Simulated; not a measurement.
# C₆H₁₆Cl₂N₂Ti: a spread of methods and bases, part 2 of 2

Gaussian basis; the settings change from run to run. The steps go on from the part before.

## (8) RPBE/aug-cc-pVTZ

This run has charge -1, multiplicity 2, density fitting with def2-universal-jkfit, D3(BJ) dispersion, high accuracy, the search for lower states set to full.

in.yaml

```yaml
crystal:
  periodic: [false, false, false]
  atoms:
    - {symbol: C, position_ang: [-1.262327, -2.570791, -0.938564]}
    - {symbol: C, position_ang: [-1.132074, -1.312092, -0.092481]}
    - {symbol: C, position_ang: [-1.951985, -1.407971, 1.185525]}
    - {symbol: N, position_ang: [-1.504068, -0.135669, -0.856659]}
    - {symbol: Ti, position_ang: [-0.622242, 1.316879, -1.588084]}
    - {symbol: Cl, position_ang: [-1.701265, 3.172631, -0.991053]}
    - {symbol: Cl, position_ang: [-0.534253, 1.078078, -3.797394]}
    - {symbol: N, position_ang: [1.116562, 1.207192, -0.964669]}
    - {symbol: C, position_ang: [1.818569, 1.520407, 0.270127]}
    - {symbol: C, position_ang: [0.832017, 1.772618, 1.395210]}
    - {symbol: C, position_ang: [2.790176, 0.403487, 0.622176]}
    - {symbol: H, position_ang: [-0.936955, -3.451034, -0.378287]}
    - {symbol: H, position_ang: [-0.659888, -2.490132, -1.844835]}
    - {symbol: H, position_ang: [-2.303591, -2.727641, -1.236308]}
    - {symbol: H, position_ang: [-0.078399, -1.185404, 0.174097]}
    - {symbol: H, position_ang: [-3.013586, -1.535472, 0.951414]}
    - {symbol: H, position_ang: [-1.846041, -0.502993, 1.786674]}
    - {symbol: H, position_ang: [-1.637675, -2.264819, 1.786339]}
    - {symbol: H, position_ang: [-2.498863, -0.145995, -1.081006]}
    - {symbol: H, position_ang: [1.760875, 0.927257, -1.701008]}
    - {symbol: H, position_ang: [2.398680, 2.441420, 0.113767]}
    - {symbol: H, position_ang: [0.151655, 2.590917, 1.153013]}
    - {symbol: H, position_ang: [0.236381, 0.876950, 1.592330]}
    - {symbol: H, position_ang: [1.364427, 2.033895, 2.311617]}
    - {symbol: H, position_ang: [3.503113, 0.227724, -0.187655]}
    - {symbol: H, position_ang: [3.358391, 0.658699, 1.519759]}
    - {symbol: H, position_ang: [2.250668, -0.528639, 0.809353]}
basis:
  gaussian: {orbitals: aug-cc-pVTZ, fitting: {mean_field: def2-universal-jkfit}}
total_charge: -1
magnetization: {spin_polarized: true, initial_magnetization: 1}
hamiltonian: {xc: {name: RPBE}, dispersion: d3bj}
accuracy: high
scf: {lower_state_search: full}
```

Started as:

```sh
$ dft run in.yaml --threads 11 --pin off --events-out ev --progress --plain --max-ram 174080MiB --backend cuda --devices 0, --max-vram 75GiB
```

Log (excerpt; [...] marks lines left out):

```text
Functional definition: RPBE
  name "RPBE"
  cite "Hammer, Hansen & Nørskov, Phys. Rev. B 59, 7413 (1999) doi:10.1103/PhysRevB.59.7413"
  cite "Perdew, Burke & Ernzerhof, Phys. Rev. Lett. 77, 3865 (1996) doi:10.1103/PhysRevLett.77.3865"
[...]
1412 factors; integrals over basis functions are off by at most 9.3e-1 eV
[...]
mean field -57632.27869646 eV, -2117.9471775333 hartree, gradient 1.9e-8 eV, S^2 0.753532; 16 other end points of the search recorded, 0 dependent functions left out
reference -57632.27870176 eV, -2117.9471777282 hartree; 62, 61 occupied and 867, 868 virtual orbitals, 1412 factors
Total energy: -57636.27608224 eV, -2118.0940787511 hartree
```

It took 89 s on 1 × H100 with 11 threads of AMD EPYC 7R13, shared host.

⟨S²⟩ 0.754.

## (9) SVWN5/def2-TZVPP

Options: high accuracy.

in.yaml: that of step 8 with these lines changed.

```diff
@@ -31,7 +31,5 @@
 basis:
-  gaussian: {orbitals: aug-cc-pVTZ, fitting: {mean_field: def2-universal-jkfit}}
-total_charge: -1
-magnetization: {spin_polarized: true, initial_magnetization: 1}
-hamiltonian: {xc: {name: RPBE}, dispersion: d3bj}
+  gaussian: {orbitals: def2-TZVPP}
+hamiltonian: {xc: {name: SVWN5}}
 accuracy: high
-scf: {lower_state_search: full}
+output: {forces: true}
```

The command is unchanged.

Log (excerpt; [...] marks lines left out):

```text
Functional definition: SVWN5
  name "SVWN5"
  cite "Dirac, Proc. Camb. Phil. Soc. 26, 376 (1930) doi:10.1017/S0305004100016108"
  cite "Slater, Phys. Rev. 81, 385 (1951) doi:10.1103/PhysRev.81.385"
  cite "Vosko, Wilk & Nusair, Can. J. Phys. 58, 1200 (1980) doi:10.1139/p80-159"
[...]
11240 factors; integrals over basis functions are off by at most 2.0e-7 eV
[...]
mean field -57414.35888671 eV, -2109.9387722364 hartree, gradient 1.8e-8 eV, S^2 0.000000; 0 other end points of the search recorded, 0 dependent functions left out
[...]
reference -57414.35889270 eV, -2109.9387724565 hartree; 61, 61 occupied and 559, 559 virtual orbitals, 11240 factors
Total energy: -57414.35889270 eV, -2109.9387724565 hartree
Atom 0 at    -1.262327    -2.570791    -0.938564 Å, force     0.043612     0.448958     0.311132 eV/Å
[...]
Atom 17 at    -1.637675    -2.264819     1.786339 Å, force     0.080669    -0.227844     0.143066 eV/Å
Atom 18 at    -2.498863    -0.145995    -1.081006 Å, force    -0.486949    -0.003310    -0.112275 eV/Å
Atom 19 at     1.760875     0.927257    -1.701008 Å, force     0.290765    -0.163351    -0.380191 eV/Å
Atom 20 at     2.398680     2.441420     0.113767 Å, force     0.162454     0.254729    -0.043253 eV/Å
Atom 21 at     0.151655     2.590917     1.153013 Å, force    -0.228601     0.239396    -0.118768 eV/Å
Atom 22 at     0.236381     0.876950     1.592330 Å, force    -0.189707    -0.314578     0.020262 eV/Å
Atom 23 at     1.364427     2.033895     2.311617 Å, force     0.149088     0.058780     0.239419 eV/Å
Atom 24 at     3.503113     0.227724    -0.187655 Å, force     0.176727    -0.043839    -0.214691 eV/Å
Atom 25 at     3.358391     0.658699     1.519759 Å, force     0.134908     0.076948     0.237767 eV/Å
Atom 26 at     2.250668    -0.528639     0.809353 Å, force    -0.193701    -0.245485     0.046641 eV/Å
Dipole moment:     0.412371    -0.575899     0.599377 e Å
```

Run time: 15 s. Hardware: 1 × H100 with 11 threads of AMD EPYC 7R13, shared host; peak host memory 3 GiB.

Largest force 0.727 eV/Å, dipole 4.46 D.

## (10) CAM-B3LYP/pcseg-2

Set apart from the defaults: finite nuclei, a point charge of 0.50 e beside it, D3(BJ) with three-body dispersion, relativity set to scalar, high accuracy, the search for lower states set to off.

in.yaml: that of step 9 with these lines changed.

```diff
@@ -31,5 +31,5 @@
 basis:
-  gaussian: {orbitals: def2-TZVPP}
-hamiltonian: {xc: {name: SVWN5}}
+  gaussian: {orbitals: pcseg-2, nuclear_model: gaussian, point_charges: [{charge: 0.50, position_ang: [7.114, -0.194, 0.660]}]}
+hamiltonian: {xc: {name: CAM-B3LYP}, dispersion: d3bjatm, pseudopotentials: {relativity: scalar}}
 accuracy: high
-output: {forces: true}
+scf: {lower_state_search: off}
```

Same command.

Log (excerpt; [...] marks lines left out):

```text
Functional definition: CAM-B3LYP
  name "CAM-B3LYP"
  cite "Yanai, Tew & Handy, Chem. Phys. Lett. 393, 51 (2004) doi:10.1016/j.cplett.2004.06.011"
  cite "Iikura, Tsuneda, Yanai & Hirao, J. Chem. Phys. 115, 3540 (2001) doi:10.1063/1.1383587"
  cite "Becke, Phys. Rev. A 38, 3098 (1988) doi:10.1103/PhysRevA.38.3098"
  cite "Lee, Yang & Parr, Phys. Rev. B 37, 785 (1988) doi:10.1103/PhysRevB.37.785"
  cite "Vosko, Wilk & Nusair, Can. J. Phys. 58, 1200 (1980) doi:10.1139/p80-159"
[...]
  # Exact exchange under (alpha + beta erf(omega r))/r, Becke's under what is left of 1/r.
[...]
11136 factors; integrals over basis functions are off by at most 2.6e-7 eV
1196 factors; integrals over basis functions are off by at most 8.3e-9 eV
[...]
mean field -57805.59142850 eV, -2124.3163029601 hartree, gradient 8.7e-8 eV, S^2 0.000000; 0 other end points of the search recorded, 0 dependent functions left out
reference -57805.59146173 eV, -2124.3163041814 hartree; 61, 61 occupied and 527, 527 virtual orbitals, 11136 factors
Total energy: -57806.34265461 eV, -2124.3439100107 hartree
Relativity: scalar
Checks for a lower state left out: stability, starts, cluster_reference, orbital_swaps, neighbouring_geometries, increment
```

Run time: 15 s. Hardware: 1 × H100 with 11 threads of AMD EPYC 7R13, shared host; peak host memory 2.9 GiB.

## (11) All runs side by side

```csv
level,charge,multiplicity,geometry,functions,energy (eV),time
PBEsol/cc-pVTZ,0,1,relaxed,600,-57503.612,7.5 s
rPW86-PBE/cc-pVDZ,-1,2,relaxed,271,-57689.341,17 s
CAM-B3LYP/ANO-RCC-VTZP,0,1,relaxed,591,-57832.423,17 s
SPW92/def2-mTZVPP,0,1,shaken,329,-57411.362,2.8 s
PBE/def2-TZVP,1,2,shaken,463,-57589.663,11 s
wB97/def2-SVPD,1,2,shaken,376,-57580.591,14 s
RPBE/aug-cc-pVTZ,-1,2,relaxed,929,-57636.276,89 s
SVWN5/def2-TZVPP,0,1,relaxed,620,-57414.359,15 s
CAM-B3LYP/pcseg-2,0,1,"relaxed, point charge",588,-57806.343,15 s
```

## (12) Outcome

This closing draws on all 2 parts.

```
                                         quantity                     value
                                             runs                         9
                                         quickest  SPW92/def2-mTZVPP, 2.8 s
                                          slowest    RPBE/aug-cc-pVTZ, 89 s
spread of total energies, same state and geometry                  418.1 eV
                  dipole, same state and geometry            4.46 to 4.56 D
```

What this shows: RPBE/aug-cc-pVTZ took 32 times as long as SPW92/def2-mTZVPP. The jobs differ in tasks and options as well as level. Total energies at one charge and spin differ by 418 eV between levels, so only differences within one level mean anything. Some of these runs are scalar-relativistic and others not, which shifts the totals of all-electron atoms past neon by eV; core potentials, where a basis has them, take the core out of the total altogether. At the PBE0-D4/def2-TZVP geometry and in the same state, runs without warnings or point charges leave forces up to 0.73 eV/Å (SVWN5/def2-TZVPP).
